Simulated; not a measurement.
# ScB2: energies, forces and stress near the listed structure

Aim: see how energy, forces, stress and gap of ScB2 answer to random distortions, swapped elements, distortions that keep the symmetry. Nothing is relaxed unless a step says so.

Program: an electronic-structure code. Level of theory: DFT PBEsol, scalar-relativistic, plane waves, PAW. These are calculated values, not measurements.

1 further run of the same task is left out (set aside as unsound or not needed).

### Step 1. The system as given

The structure is hexagonal, space group P6/mmm (No. 191). Conventional cell: a = 3.150 Å, b = 3.150 Å, c = 3.520 Å, α = 90.00°, β = 90.00°, γ = 120.00°. Around Sc (site symmetry 6/mmm) lie 12 B at 2.53 Å. B (site symmetry -6m2) has 3 B at 1.82 Å and 6 Sc at 2.53 Å as nearest neighbours.

Coordinates:

```cif
data_structure
_symmetry_space_group_name_H-M 'P 1'
_symmetry_Int_Tables_number 1
_cell_length_a 3.1500
_cell_length_b 3.1500
_cell_length_c 3.5200
_cell_angle_alpha 90.000
_cell_angle_beta 90.000
_cell_angle_gamma 120.000
_cell_volume 30.25
loop_
_atom_site_label
_atom_site_type_symbol
_atom_site_fract_x
_atom_site_fract_y
_atom_site_fract_z
_atom_site_occupancy
Sc1 Sc 0.00000 0.00000 0.00000 1
B1 B 0.33333 0.66667 0.50000 1
B2 B 0.66667 0.33333 0.50000 1
```

The structure comes from the Crystallography Open Database.

### Step 2. A distortion that keeps the symmetry

The change: strain xx, yy, zz, yz, xz, xy = +2.0, +2.0, +5.0, +0.0, +0.0, +0.0 %.

input.yaml

```yaml
crystal:
  lattice:
    - [3.2119289903, 0.0, 0.0]
    - [-1.6059644952, 2.7816121008, 0.0]
    - [0.0, 0.0, 3.6948032]
  atoms:
    - { symbol: Sc, position: [0.0, 0.0, 0.0] }
    - { symbol: B, position: [0.3333333333, 0.6666666667, 0.5] }
    - { symbol: B, position: [0.6666666667, 0.3333333333, 0.5] }
basis:
  ecutwfc: 420
kpoints:
  mp_grid: { grid: [15, 15, 12] }
hamiltonian:
  xc: pbesol
scf:
  occupations: { method: gaussian, width: 0.1 }
output:
  forces: true
  stress: true
  eigenvalues: true
  populations: true
```

Run with:

```
$ dft run input.yaml --threads 1 --pin off --max-ram 1331MiB --backend cpu --events-out ev --progress --plain --runs-dir out
```

The program printed, shortened:

```text
Warning: RAYON_NUM_THREADS=1 ignored (pool sized by the plan → 1); use --threads N
[...]
Pseudopotentials: kind: paw
Pseudopotential: Sc, paw, valence charge 11, recommended cutoff 420 eV (normal), Sc.paw
Pseudopotential: B, paw, valence charge 3, recommended cutoff 420 eV (normal), B.paw
Functional definition: PBEsol
[...]
Crystal: 3 atoms, lattice volume = 33.011 Å³
Basis set: ecut = 420 eV, 685 PW (Γ), exchange–correlation on 48×48×50 points (8 copies of the dense FFT grid, shifted against one another)
Bands: 13, of which v1, the nominal top of the filled ones, is band 9 counted from 1 (8 counted from 0)
Symmetry: 24 space group operations
Space group: P6/mmm (ITA 191), of the structure as read, at distance tolerance 3.2e-5 Å
k-points: 189 of 2700
[...]
SCF iter   1: F=—  HF=-2419.167552 eV  |F-HF|=—  |Δ(HF+E_count)|=         —  Δρ=3.70e-3  dr2=4.69e-3  ethr=1.77e-3  ⟨swp⟩=4.3  Hψ=11992  notcnv=0
[...]
SCF iter   6: F=-2419.165441 eV  HF=-2419.165441 eV  |F-HF|=1.46e-10  |Δ(HF+E_count)|=  7.03e-10  Δρ=6.18e-7  dr2=2.09e-10  ethr=1.65e-11  ⟨swp⟩=2.6  Hψ=7481  notcnv=0
[...]
SCF converged after 6 iterations
Free energy (F): -2419.165441 eV
[...]
E sigma→0 (E₀):  -2419.162628 eV
Entropy (-TS):   -0.005626 eV (-1.875 meV/atom)
Fermi energy:    10.856184 eV
[...]
--- Forces (eV/Å), atoms counted from 1 ---
  atom   1  Sc     0.00000000     0.00000000     0.00000000
  atom   2  B      0.00000000    -0.00000000     0.00000000
  atom   3  B     -0.00000000     0.00000000     0.00000000
[...]
--- Stress (GPa, compression-positive) ---
      -15.824180       0.000000       0.000000
       -0.000000     -15.824180       0.000000
        0.000000       0.000000     -21.178108
  P = ⅓ Tr σ = -17.6088 GPa (-176.088 kbar)
--- Band table (eV; the first three rows and the last of 189) ---
  k-point 0: bands = ["-37.6073", "-16.3997", "-16.1354", "-16.1354", "-0.3888", "9.0116", "10.1691", "10.1691", "10.2992", "14.5325", "14.5325", "15.0753", "15.0753"]
[...]
--- Löwdin populations: 3 sites ---
  site symbol       q [e]
     0     Sc     10.0771
     1      B      3.4450
     2      B      3.4450
  spilling = 0.001933 (of n_electrons = 17.000000)
```

It took 6.1 s on 1 thread of an Arm CPU, shared host; peak memory 0.34 GiB.

Site by site:

| atom | Löwdin electrons |
| --- | --- |
| Sc1 | 10.08 |
| B2 | 3.44 |
| B3 | 3.44 |

### Step 3. Substitution of an element, cell strained: Sc → Y, first probe

What differs from the listed cell: Y takes all sites of Sc, and lengths are scaled by 1.036 as a first guess of the size; strain xx, yy, zz, yz, xz, xy = -0.4, -0.4, -0.4, +0.0, +0.0, +0.0 %.

input.yaml

```yaml
crystal:
  lattice:
    - [3.2497329044, 0.0, 0.0]
    - [-1.6248664523, 2.8143512507, 0.0]
    - [0.0, 0.0, 3.631447574]
  atoms:
    - { symbol: "Y", position: [0.0, 0.0, 0.0] }
    - { symbol: B, position: [0.3333333333, 0.6666666667, 0.5] }
    - { symbol: B, position: [0.6666666667, 0.3333333333, 0.5] }
basis:
  ecutwfc: 420
kpoints:
  mp_grid: { grid: [6, 6, 6] }
hamiltonian:
  xc: pbesol
scf:
  occupations: { method: gaussian, width: 0.1 }
output:
  forces: true
  stress: true
  eigenvalues: true
```

Run with:

```
$ dft run input.yaml --threads 1 --pin off --max-ram 1331MiB --backend cpu --events-out ev --progress --plain --runs-dir out
```

The program printed, shortened:

```text
[...]
SCF converged after 6 iterations
Free energy (F): -4102.162887 eV
[...]
E sigma→0 (E₀):  -4102.157554 eV
Entropy (-TS):   -0.010665 eV (-3.555 meV/atom)
Fermi energy:    12.950160 eV
[...]
--- Forces (eV/Å), atoms counted from 1 ---
  atom   1  Y     -0.00000000    -0.00000000     0.00000000
  atom   2  B      0.00000000    -0.00000000     0.00000000
  atom   3  B     -0.00000000     0.00000000     0.00000000
[...]
--- Stress (GPa, compression-positive) ---
        8.125629       0.000000       0.000000
        0.000000       8.125629       0.000000
        0.000000       0.000000      22.576257
  P = ⅓ Tr σ = 12.9425 GPa (129.425 kbar)
--- Band table (eV; the first three rows and the last of 28) ---
  k-point 0: bands = ["-27.4282", "-7.6593", "-7.0427", "-7.0427", "2.1873", "12.0492", "12.0492", "12.3153", "12.5440", "18.4368", "19.3245", "19.3245", "19.3250"]
[...]
```

Wall time 1.1 s (1 thread of an Arm CPU, shared host); peak memory 0.27 GiB.

### Step 4. Substitution of an element, cell strained: Sc → Y

input.yaml, as its differences from that of step 3:

```diff
@@ -12,3 +12,3 @@
 kpoints:
-  mp_grid: { grid: [6, 6, 6] }
+  mp_grid: { grid: [15, 15, 12] }
 hamiltonian:
```

Run with:

```
$ dft run input.yaml --threads 1 --pin off --max-ram 1331MiB --backend cpu --events-out ev --progress --plain --runs-dir out
```

The program printed, shortened:

```text
Warning: RAYON_NUM_THREADS=1 ignored (pool sized by the plan → 1); use --threads N
[...]
Pseudopotentials: kind: paw
Pseudopotential: Y, paw, valence charge 11, recommended cutoff 420 eV (normal), Y.paw
Pseudopotential: B, paw, valence charge 3, recommended cutoff 420 eV (normal), B.paw
Functional definition: PBEsol
[...]
Crystal: 3 atoms, lattice volume = 33.213 Å³
Basis set: ecut = 420 eV, 673 PW (Γ), exchange–correlation on 48×48×50 points (8 copies of the dense FFT grid, shifted against one another)
Bands: 13, of which v1, the nominal top of the filled ones, is band 9 counted from 1 (8 counted from 0)
Symmetry: 24 space group operations
Space group: P6/mmm (ITA 191), of the structure as read, at distance tolerance 3.2e-5 Å
k-points: 189 of 2700
[...]
SCF iter   1: F=—  HF=-4102.169273 eV  |F-HF|=—  |Δ(HF+E_count)|=         —  Δρ=3.08e-3  dr2=2.45e-3  ethr=1.77e-3  ⟨swp⟩=5.0  Hψ=12948  notcnv=0
[...]
the search or the solves at the SCF's close seem to have found levels that the self-consistency loop had missed (the run counts 2). By its estimate they hold under 1e-12 electrons; where the run keeps them, the occupations were computed again with them
[...]
SCF converged after 6 iterations
Free energy (F): -4102.168680 eV
[...]
E sigma→0 (E₀):  -4102.166320 eV
Entropy (-TS):   -0.004720 eV (-1.573 meV/atom)
Fermi energy:    13.012495 eV
[...]
--- Forces (eV/Å), atoms counted from 1 ---
  atom   1  Y      0.00000000    -0.00000000     0.00000000
  atom   2  B      0.00000000    -0.00000000     0.00000000
  atom   3  B      0.00000000     0.00000000     0.00000000
[...]
--- Stress (GPa, compression-positive) ---
        8.861764       0.000000       0.000000
       -0.000000       8.861764       0.000000
        0.000000       0.000000      22.134319
  P = ⅓ Tr σ = 13.2859 GPa (132.859 kbar)
--- Band table (eV; the first three rows and the last of 189) ---
  k-point 0: bands = ["-27.4427", "-7.6806", "-7.0523", "-7.0523", "2.1935", "12.0584", "12.0584", "12.3268", "12.5398", "18.4512", "19.3257", "19.3257", "19.3279"]
[...]
```

Wall time 6.3 s (1 thread of an Arm CPU, shared host); peak memory 0.35 GiB.

### Step 5. A random distortion, cell strained

The change: strain xx, yy, zz, yz, xz, xy = -2.7, -2.0, -3.4, +0.9, -0.3, +1.0 %; atoms moved by 0.25 Å root mean square, at most 0.34 Å.

input.yaml

```yaml
crystal:
  lattice:
    - [3.0644144908, 0.0314999999, -0.009513]
    - [-1.5049274453, 2.6582978489, 0.0302085535]
    - [-0.0106304, 0.0328416, 3.3985952]
  atoms:
    - { symbol: Sc, position: [0.0034107665, -0.0197435464, -0.0956477273] }
    - { symbol: B, position: [0.324036894, 0.6805817247, 0.5662528409] }
    - { symbol: B, position: [0.6725523395, 0.3391618217, 0.5293977273] }
basis:
  ecutwfc: 420
kpoints:
  mp_grid: { grid: [14, 14, 12] }
hamiltonian:
  xc: pbesol
scf:
  occupations: { method: gaussian, width: 0.1 }
output:
  forces: true
  stress: true
  eigenvalues: true
  write_density: true
  write_potential: true
  elf: true
  volumetric_format: npy
```

Run with:

```
$ dft run input.yaml --threads 1 --pin off --max-ram 1331MiB --backend cpu --events-out ev --progress --plain --runs-dir out
```

The program printed, shortened:

```text
Warning: RAYON_NUM_THREADS=1 ignored (pool sized by the plan → 1); use --threads N
[...]
Pseudopotentials: kind: paw
Pseudopotential: Sc, paw, valence charge 11, recommended cutoff 420 eV (normal), Sc.paw
Pseudopotential: B, paw, valence charge 3, recommended cutoff 420 eV (normal), B.paw
Functional definition: PBEsol
[...]
Crystal: 3 atoms, lattice volume = 27.844 Å³
Basis set: ecut = 420 eV, 555 PW (Γ), exchange–correlation on 48×48×48 points (8 copies of the dense FFT grid, shifted against one another)
Bands: 13, of which v1, the nominal top of the filled ones, is band 9 counted from 1 (8 counted from 0)
Symmetry: 1 space group operations
Space group: P1 (ITA 1), of the structure as read, at distance tolerance 3.0e-5 Å
k-points: 1180 of 2352 (time reversal used)
[...]
SCF iter   1: F=—  HF=-2417.549528 eV  |F-HF|=—  |Δ(HF+E_count)|=         —  Δρ=6.84e-3  dr2=1.57e-2  ethr=1.77e-3  ⟨swp⟩=4.3  Hψ=72384  notcnv=0
[...]
SCF iter   6: F=-2417.544271 eV  HF=-2417.544271 eV  |F-HF|=5.44e-9  |Δ(HF+E_count)|=   1.87e-8  Δρ=8.02e-6  dr2=1.09e-8  ethr=5.88e-10  ⟨swp⟩=9.3  Hψ=97137  notcnv=0
[...]
SCF converged after 6 iterations
Free energy (F): -2417.544271 eV
[...]
E sigma→0 (E₀):  -2417.542692 eV
Entropy (-TS):   -0.003157 eV (-1.052 meV/atom)
Fermi energy:    13.022472 eV
[...]
--- Forces (eV/Å), atoms counted from 1 ---
  atom   1  Sc    -1.41978625     1.32602350     7.14869463
  atom   2  B      1.96939966    -1.13773281    -4.70054364
  atom   3  B     -0.54959701    -0.18830387    -2.44821255
[...]
--- Stress (GPa, compression-positive) ---
       43.062423      -8.788654      -7.524673
       -8.788654      35.339219       6.113668
       -7.524667       6.113662      33.710922
  P = ⅓ Tr σ = 37.3709 GPa (373.709 kbar)
--- Band table (eV; the first three rows and the last of 1180) ---
  k-point 0: bands = ["-34.3829", "-13.3641", "-12.9371", "-12.9067", "1.3898", "9.8147", "10.6663", "11.4424", "15.2577", "16.1513", "16.5304", "18.9735", "19.2402"]
[...]
```

Run time: 63 s. Hardware: 1 thread of an Arm CPU, shared host; peak memory 0.76 GiB.

Sizes of the forces (eV/Å): Sc1 7.41, B2 5.22, B3 2.52.

### Step 6. Results

```
step                                               case  energy (meV/atom)  pressure (GPa)  largest force (eV/Å)  gap on the mesh (eV)
   2               a distortion that keeps the symmetry               +0.0           -17.6                  0.00                  0.00
   4  substitution of an element, cell strained: Sc → Y                n/a            13.3                  0.00                  0.00
   5                 a random distortion, cell strained            +540.0*            37.4                  7.41                  0.00
```

Energies are counted from step 2, with the smearing taken to zero; a star marks another k mesh, which can shift energies by itself, so starred rows don't rank against the others. Other atoms or functionals have another zero of energy (n/a). A gap of 0.00 means none on the mesh at this level.

In words: Among the distorted cells of the listed formula and level the largest force, 7.41 eV/Å, acts on Sc1 in step 5. The distorted cells of the listed formula and level show no gap on the mesh.
